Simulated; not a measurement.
# Ta: a strain scan

Aim: for Ta, see how energy and stress answer to the strain pattern (1, -1, 0, 0, 0, 0).

Program: an electronic-structure code. Level of theory: DFT r2SCAN, scalar-relativistic, plane waves, PAW. These are calculated values, not measurements.

## 1. The structure to begin with

It takes space group P6_3/mmc (No. 194, hexagonal). The conventional cell has a = 2.900 Å, b = 2.900 Å, c = 5.166 Å, α = 90.00°, β = 90.00°, γ = 120.00°. Ta (site symmetry -6m2) is surrounded by 12 Ta at 2.90 to 3.08 Å.

Coordinates:

```
Ta
1.0
     2.90037    0.00000    0.00000
    -1.45019    2.51180    0.00000
     0.00000    0.00000    5.16627
Ta
2
Cartesian
  1.4502 0.8373 3.8747
  0.0000 1.6745 1.2916
```

The structure comes from the Materials Project (structure only). Such an entry need not be the stable form.

## 2. Quick check of gap, pressure and forces

The input, input.yaml:

```yaml
crystal:
  lattice:
    - [2.9003720726, 0.0, 0.0]
    - [-1.4501860363, 2.5117958953, 0.0]
    - [0.0, 0.0, 5.166274]
  atoms:
    - { symbol: Ta, position: [0.66666667, 0.33333333, 0.75] }
    - { symbol: Ta, position: [0.33333333, 0.66666667, 0.25] }
basis:
  ecutwfc: 500
kpoints:
  mp_grid: { grid: [9, 9, 4] }
hamiltonian:
  xc: r2scan
scf:
  occupations: { method: gaussian, width: 0.1 }
output:
  forces: true
  stress: true
  eigenvalues: true
```

Output, shortened:

```text
[...]
SCF converged after 6 iterations
Free energy (F): -19888.030388 eV
[...]
E sigma→0 (E₀):  -19888.024562 eV
Entropy (-TS):   -0.011653 eV (-5.827 meV/atom)
Fermi energy:    18.026893 eV
[...]
--- Forces (eV/Å), atoms counted from 1 ---
  atom   1  Ta     0.00000000     0.00000000     0.00000000
  atom   2  Ta    -0.00000000    -0.00000000     0.00000000
[...]
--- Stress (GPa, compression-positive) ---
       -3.850589       0.000000       0.000000
       -0.000000      -3.850589       0.000000
        0.000000       0.000000      -2.491991
  P = ⅓ Tr σ = -3.3977 GPa (-33.977 kbar)
--- Band table (eV; the first three rows and the last of 36) ---
  k-point 0: bands = ["-51.3848", "-51.3200", "-17.6827", "-16.8265", "-16.7292", "-16.7292", "-16.6453", "-16.6453", "9.4594", "12.9054", "17.4614", "17.6831", "18.7287", "18.7287", "19.3113", "19.3113", "21.3010"]
[...]
```

Wall time 3.3 s (1 thread of an Arm CPU, shared host); peak memory 0.38 GiB.

No relaxation comes first: the listed cell is the starting point.

## 3. The undisturbed cell

The input, input.yaml:

```yaml
crystal:
  lattice:
    - [2.9003720726, 0.0, 0.0]
    - [-1.4501860363, 2.5117958953, 0.0]
    - [0.0, 0.0, 5.166274]
  atoms:
    - { symbol: Ta, position: [0.6666666667, 0.3333333333, 0.75] }
    - { symbol: Ta, position: [0.3333333333, 0.6666666667, 0.25] }
basis:
  ecutwfc: 500
kpoints:
  mp_grid: { grid: [18, 18, 10] }
hamiltonian:
  xc: r2scan
scf:
  occupations: { method: gaussian, width: 0.15 }
output:
  forces: true
  stress: true
  eigenvalues: true
```

Output, shortened:

```text
Warning: RAYON_NUM_THREADS=1 ignored (pool sized by the plan → 1); use --threads N
[...]
Pseudopotentials: kind: paw
Pseudopotential: Ta, paw, valence charge 13, recommended cutoff 500 eV (meta_gga), Ta.paw
Functional definition: r2SCAN
[...]
Crystal: 2 atoms, lattice volume = 37.637 Å³
Basis set: ecut = 500 eV, 931 PW (Γ), exchange–correlation on 96×96×160 points (64 copies of the dense FFT grid, shifted against one another)
Bands: 17, of which v1, the nominal top of the filled ones, is band 13 counted from 1 (12 counted from 0)
Symmetry: 24 space group operations
Space group: P63/mmc (ITA 194), of the structure as read, at distance tolerance 3.4e-5 Å
k-points: 222 of 3240
[...]
SCF iter   1: F=—  HF=-19888.003469 eV  |F-HF|=—  |Δ(HF+E_count)|=         —  Δρ=8.26e-3  dr2=1.19e-2  dr2_τ=2.96e-2  ethr=1.77e-3  ⟨swp⟩=5.1  Hψ=18045  notcnv=0
[...]
SCF iter   6: F=-19888.033968 eV  HF=-19888.033968 eV  |F-HF|=4.79e-8  |Δ(HF+E_count)|=   3.67e-7  Δρ=1.75e-5  dr2=5.63e-8  dr2_τ=6.38e-9  ethr=3.85e-10  ⟨swp⟩=6.0  Hψ=17546  notcnv=0
[...]
SCF converged after 6 iterations
Free energy (F): -19888.033968 eV
[...]
E sigma→0 (E₀):  -19888.020025 eV
Entropy (-TS):   -0.027887 eV (-13.944 meV/atom)
Fermi energy:    18.036746 eV
[...]
--- Forces (eV/Å), atoms counted from 1 ---
  atom   1  Ta     0.00000000     0.00000000     0.00000000
  atom   2  Ta    -0.00000000    -0.00000000     0.00000000
[...]
--- Stress (GPa, compression-positive) ---
       -3.103580       0.000000       0.000000
       -0.000000      -3.103580       0.000000
        0.000000       0.000000      -3.827576
  P = ⅓ Tr σ = -3.3449 GPa (-33.449 kbar)
--- Band table (eV; the first three rows and the last of 222) ---
  k-point 0: bands = ["-51.3806", "-51.3157", "-17.6920", "-16.8360", "-16.7184", "-16.7184", "-16.6344", "-16.6344", "9.4596", "12.9112", "17.4578", "17.6757", "18.7383", "18.7383", "19.3218", "19.3218", "21.2979"]
[...]
```

It took 15 s on 1 thread of an Arm CPU, shared host; peak memory 0.5 GiB.

The reference gives a free energy of -19888.0340 eV, pressure -3.34 GPa, largest force 0.000 eV/Å and gap on the mesh none (metal).

## 4. The scan: a strain scan

The cell is strained by ε times the Voigt pattern (1, -1, 0, 0, 0, 0) (xx, yy, zz, yz, xz, xy; engineering shear), with fractional coordinates fixed (clamped ions). The stress on the pattern is the sum of the stress components weighted by it, tension positive.

## 5. At ε = -0.0200

Edit input.yaml of step 3 so:

```diff
@@ -2,4 +2,4 @@
   lattice:
-    - [2.9003720726, 0.0, 0.0]
-    - [-1.4501860363, 2.5117958953, 0.0]
+    - [2.8423646311, 0.0, 0.0]
+    - [-1.4211823156, 2.5620318132, 0.0]
     - [0.0, 0.0, 5.166274]
```

Output, shortened:

```text
Warning: RAYON_NUM_THREADS=1 ignored (pool sized by the plan → 1); use --threads N
[...]
[... 3 set-up lines as earlier in the session ...]
[...]
Crystal: 2 atoms, lattice volume = 37.622 Å³
Basis set: ecut = 500 eV, 955 PW (Γ), exchange–correlation on 96×96×160 points (64 copies of the dense FFT grid, shifted against one another)
Bands: 17, of which v1, the nominal top of the filled ones, is band 13 counted from 1 (12 counted from 0)
Symmetry: 8 space group operations
Space group: Cmcm (ITA 63), of the structure as read, at distance tolerance 3.4e-5 Å
k-points: 546 of 3240
[...]
SCF iter   1: F=—  HF=-19887.997517 eV  |F-HF|=—  |Δ(HF+E_count)|=         —  Δρ=8.47e-3  dr2=1.31e-2  dr2_τ=2.99e-2  ethr=1.77e-3  ⟨swp⟩=5.1  Hψ=44516  notcnv=0
[...]
SCF iter   6: F=-19888.028050 eV  HF=-19888.028050 eV  |F-HF|=3.78e-8  |Δ(HF+E_count)|=   3.17e-7  Δρ=1.56e-5  dr2=4.56e-8  dr2_τ=5.36e-9  ethr=3.85e-10  ⟨swp⟩=6.0  Hψ=43143  notcnv=0
[...]
SCF converged after 6 iterations
Free energy (F): -19888.028050 eV
[...]
E sigma→0 (E₀):  -19888.013507 eV
Entropy (-TS):   -0.029084 eV (-14.542 meV/atom)
Fermi energy:    18.031051 eV
[...]
--- Forces (eV/Å), atoms counted from 1 ---
  atom   1  Ta     0.00000000    -0.21606365     0.00000000
  atom   2  Ta    -0.00000000     0.21606365     0.00000000
[...]
--- Stress (GPa, compression-positive) ---
       -1.713256       0.000000       0.000000
        0.000000      -3.951274       0.000000
        0.000000       0.000000      -3.879907
  P = ⅓ Tr σ = -3.1815 GPa (-31.815 kbar)
--- Band table (eV; the first three rows and the last of 546) ---
  k-point 0: bands = ["-51.3685", "-51.3034", "-17.6834", "-16.8264", "-16.7505", "-16.6665", "-16.6537", "-16.5698", "9.4680", "12.9194", "17.4583", "17.6838", "18.2733", "18.8792", "19.2425", "19.8034", "21.1519"]
[...]
```

It took 37 s on 1 thread of an Arm CPU, shared host; peak memory 0.68 GiB.

## 6. At ε = 0.0150

Edit input.yaml of step 5 so:

```diff
@@ -2,4 +2,4 @@
   lattice:
-    - [2.8423646311, 0.0, 0.0]
-    - [-1.4211823156, 2.5620318132, 0.0]
+    - [2.9438776537, 0.0, 0.0]
+    - [-1.4719388268, 2.4741189569, 0.0]
     - [0.0, 0.0, 5.166274]
```

Output, shortened:

```text
Warning: RAYON_NUM_THREADS=1 ignored (pool sized by the plan → 1); use --threads N
[...]
[... 3 set-up lines as earlier in the session ...]
[...]
Crystal: 2 atoms, lattice volume = 37.629 Å³
Basis set: ecut = 500 eV, 955 PW (Γ), exchange–correlation on 96×96×160 points (64 copies of the dense FFT grid, shifted against one another)
Bands: 17, of which v1, the nominal top of the filled ones, is band 13 counted from 1 (12 counted from 0)
[... 2 set-up lines as earlier in the session ...]
k-points: 546 of 3240
[...]
SCF iter   1: F=—  HF=-19887.999475 eV  |F-HF|=—  |Δ(HF+E_count)|=         —  Δρ=8.34e-3  dr2=1.24e-2  dr2_τ=2.98e-2  ethr=1.77e-3  ⟨swp⟩=5.1  Hψ=44542  notcnv=0
[...]
SCF iter   6: F=-19888.029972 eV  HF=-19888.029972 eV  |F-HF|=4.18e-8  |Δ(HF+E_count)|=   3.37e-7  Δρ=1.64e-5  dr2=4.94e-8  dr2_τ=5.71e-9  ethr=3.85e-10  ⟨swp⟩=6.0  Hψ=43136  notcnv=0
[...]
SCF converged after 6 iterations
Free energy (F): -19888.029972 eV
[...]
E sigma→0 (E₀):  -19888.015524 eV
Entropy (-TS):   -0.028896 eV (-14.448 meV/atom)
Fermi energy:    18.033591 eV
[...]
--- Forces (eV/Å), atoms counted from 1 ---
  atom   1  Ta     0.00000000     0.16160995    -0.00000000
  atom   2  Ta    -0.00000000    -0.16160995     0.00000000
[...]
--- Stress (GPa, compression-positive) ---
       -4.040894       0.000000      -0.000000
        0.000000      -1.830234      -0.000000
       -0.000000      -0.000000      -3.909732
  P = ⅓ Tr σ = -3.2603 GPa (-32.603 kbar)
--- Band table (eV; the first three rows and the last of 546) ---
  k-point 0: bands = ["-51.3736", "-51.3086", "-17.6871", "-16.8305", "-16.7397", "-16.6788", "-16.6559", "-16.5946", "9.4643", "12.9158", "17.4589", "17.6801", "18.3848", "18.9838", "19.1143", "19.6815", "21.2046"]
[...]
```

Run time: 37 s. Hardware: 1 thread of an Arm CPU, shared host; peak memory 0.68 GiB.

## 7. At ε = -0.0100

Edit input.yaml of step 6 so:

```diff
@@ -2,4 +2,4 @@
   lattice:
-    - [2.9438776537, 0.0, 0.0]
-    - [-1.4719388268, 2.4741189569, 0.0]
+    - [2.8713683519, 0.0, 0.0]
+    - [-1.4356841759, 2.5369138543, 0.0]
     - [0.0, 0.0, 5.166274]
```

Output, shortened:

```text
Warning: RAYON_NUM_THREADS=1 ignored (pool sized by the plan → 1); use --threads N
[...]
[... 3 set-up lines as earlier in the session ...]
[...]
Crystal: 2 atoms, lattice volume = 37.633 Å³
Basis set: ecut = 500 eV, 951 PW (Γ), exchange–correlation on 96×96×160 points (64 copies of the dense FFT grid, shifted against one another)
Bands: 17, of which v1, the nominal top of the filled ones, is band 13 counted from 1 (12 counted from 0)
[... 2 set-up lines as earlier in the session ...]
k-points: 546 of 3240
[...]
SCF iter   1: F=—  HF=-19888.001761 eV  |F-HF|=—  |Δ(HF+E_count)|=         —  Δρ=8.30e-3  dr2=1.21e-2  dr2_τ=2.97e-2  ethr=1.77e-3  ⟨swp⟩=5.1  Hψ=44363  notcnv=0
[...]
SCF iter   6: F=-19888.032287 eV  HF=-19888.032287 eV  |F-HF|=4.42e-8  |Δ(HF+E_count)|=   3.41e-7  Δρ=1.68e-5  dr2=5.20e-8  dr2_τ=5.96e-9  ethr=3.85e-10  ⟨swp⟩=6.0  Hψ=43036  notcnv=0
[...]
SCF converged after 6 iterations
Free energy (F): -19888.032287 eV
[...]
E sigma→0 (E₀):  -19888.018196 eV
Entropy (-TS):   -0.028182 eV (-14.091 meV/atom)
Fermi energy:    18.035483 eV
[...]
--- Forces (eV/Å), atoms counted from 1 ---
  atom   1  Ta    -0.00000000    -0.10775397     0.00000000
  atom   2  Ta     0.00000000     0.10775397     0.00000000
[...]
--- Stress (GPa, compression-positive) ---
       -2.321188      -0.000000       0.000000
       -0.000000      -3.734507       0.000000
        0.000000       0.000000      -3.842587
  P = ⅓ Tr σ = -3.2994 GPa (-32.994 kbar)
--- Band table (eV; the first three rows and the last of 546) ---
  k-point 0: bands = ["-51.3777", "-51.3128", "-17.6899", "-16.8337", "-16.7375", "-16.6916", "-16.6536", "-16.6077", "9.4617", "12.9132", "17.4580", "17.6777", "18.5009", "18.9853", "19.0952", "19.5578", "21.2256"]
[...]
```

Wall time 37 s (1 thread of an Arm CPU, shared host); peak memory 0.68 GiB.

## 8. ε = 0.0050

Edit input.yaml of step 7 so:

```diff
@@ -2,4 +2,4 @@
   lattice:
-    - [2.8713683519, 0.0, 0.0]
-    - [-1.4356841759, 2.5369138543, 0.0]
+    - [2.914873933, 0.0, 0.0]
+    - [-1.4574369665, 2.4992369158, 0.0]
     - [0.0, 0.0, 5.166274]
```

Output, shortened:

```text
[...]
SCF converged after 6 iterations
Free energy (F): -19888.033503 eV
[...]
E sigma→0 (E₀):  -19888.019492 eV
Entropy (-TS):   -0.028021 eV (-14.011 meV/atom)
Fermi energy:    18.036416 eV
[...]
--- Forces (eV/Å), atoms counted from 1 ---
  atom   1  Ta     0.00000000     0.05358384     0.00000000
  atom   2  Ta     0.00000000    -0.05358384     0.00000000
[...]
--- Stress (GPa, compression-positive) ---
       -3.495544       0.000000       0.000000
        0.000000      -2.670881       0.000000
        0.000000       0.000000      -3.834968
  P = ⅓ Tr σ = -3.3338 GPa (-33.338 kbar)
--- Band table (eV; the first three rows and the last of 546) ---
  k-point 0: bands = ["-51.3799", "-51.3150", "-17.6915", "-16.8354", "-16.7281", "-16.7068", "-16.6442", "-16.6228", "9.4601", "12.9117", "17.4579", "17.6762", "18.6183", "18.8607", "19.2071", "19.4389", "21.2637"]
[...]
```

It took 37 s on 1 thread of an Arm CPU, shared host; peak memory 0.68 GiB.

## 9. The scan collected

The scan, with free energies counted from the undisturbed cell:

| ε | ΔE (meV/atom) | stress on the pattern (GPa) | pressure (GPa) |
| --- | --- | --- | --- |
| -0.0200 | 3.0 | -2.24 | -3.2 |
| -0.0100 | 0.8 | -1.41 | -3.3 |
| 0.0000 | 0.0 | 0.00 | -3.3 |
| 0.0050 | 0.2 | 0.82 | -3.3 |
| 0.0150 | 2.0 | 2.21 | -3.3 |

## 10. Outcome

```
                                                              quantity    value
slope of the stress at ε = 0, from the points at -0.0100, 0 and 0.0050  157 GPa
```

From the stress slope, C11 + C22 − 2 C12 is about 157 GPa with the ions clamped; letting the atoms relax could not make it stiffer. The reference stands under -3.3 GPa, so this is no zero-stress constant. No sampled point lies below the undisturbed cell. These runs have no spin-orbit coupling; with Ta it would split and shift bands.

Hardware used for the timed runs behind this: one thread of Intel Xeon at 2.5 GHz (Skylake/Cascade Lake), where recorded. Some machines were shared with other jobs. The program was a development build.
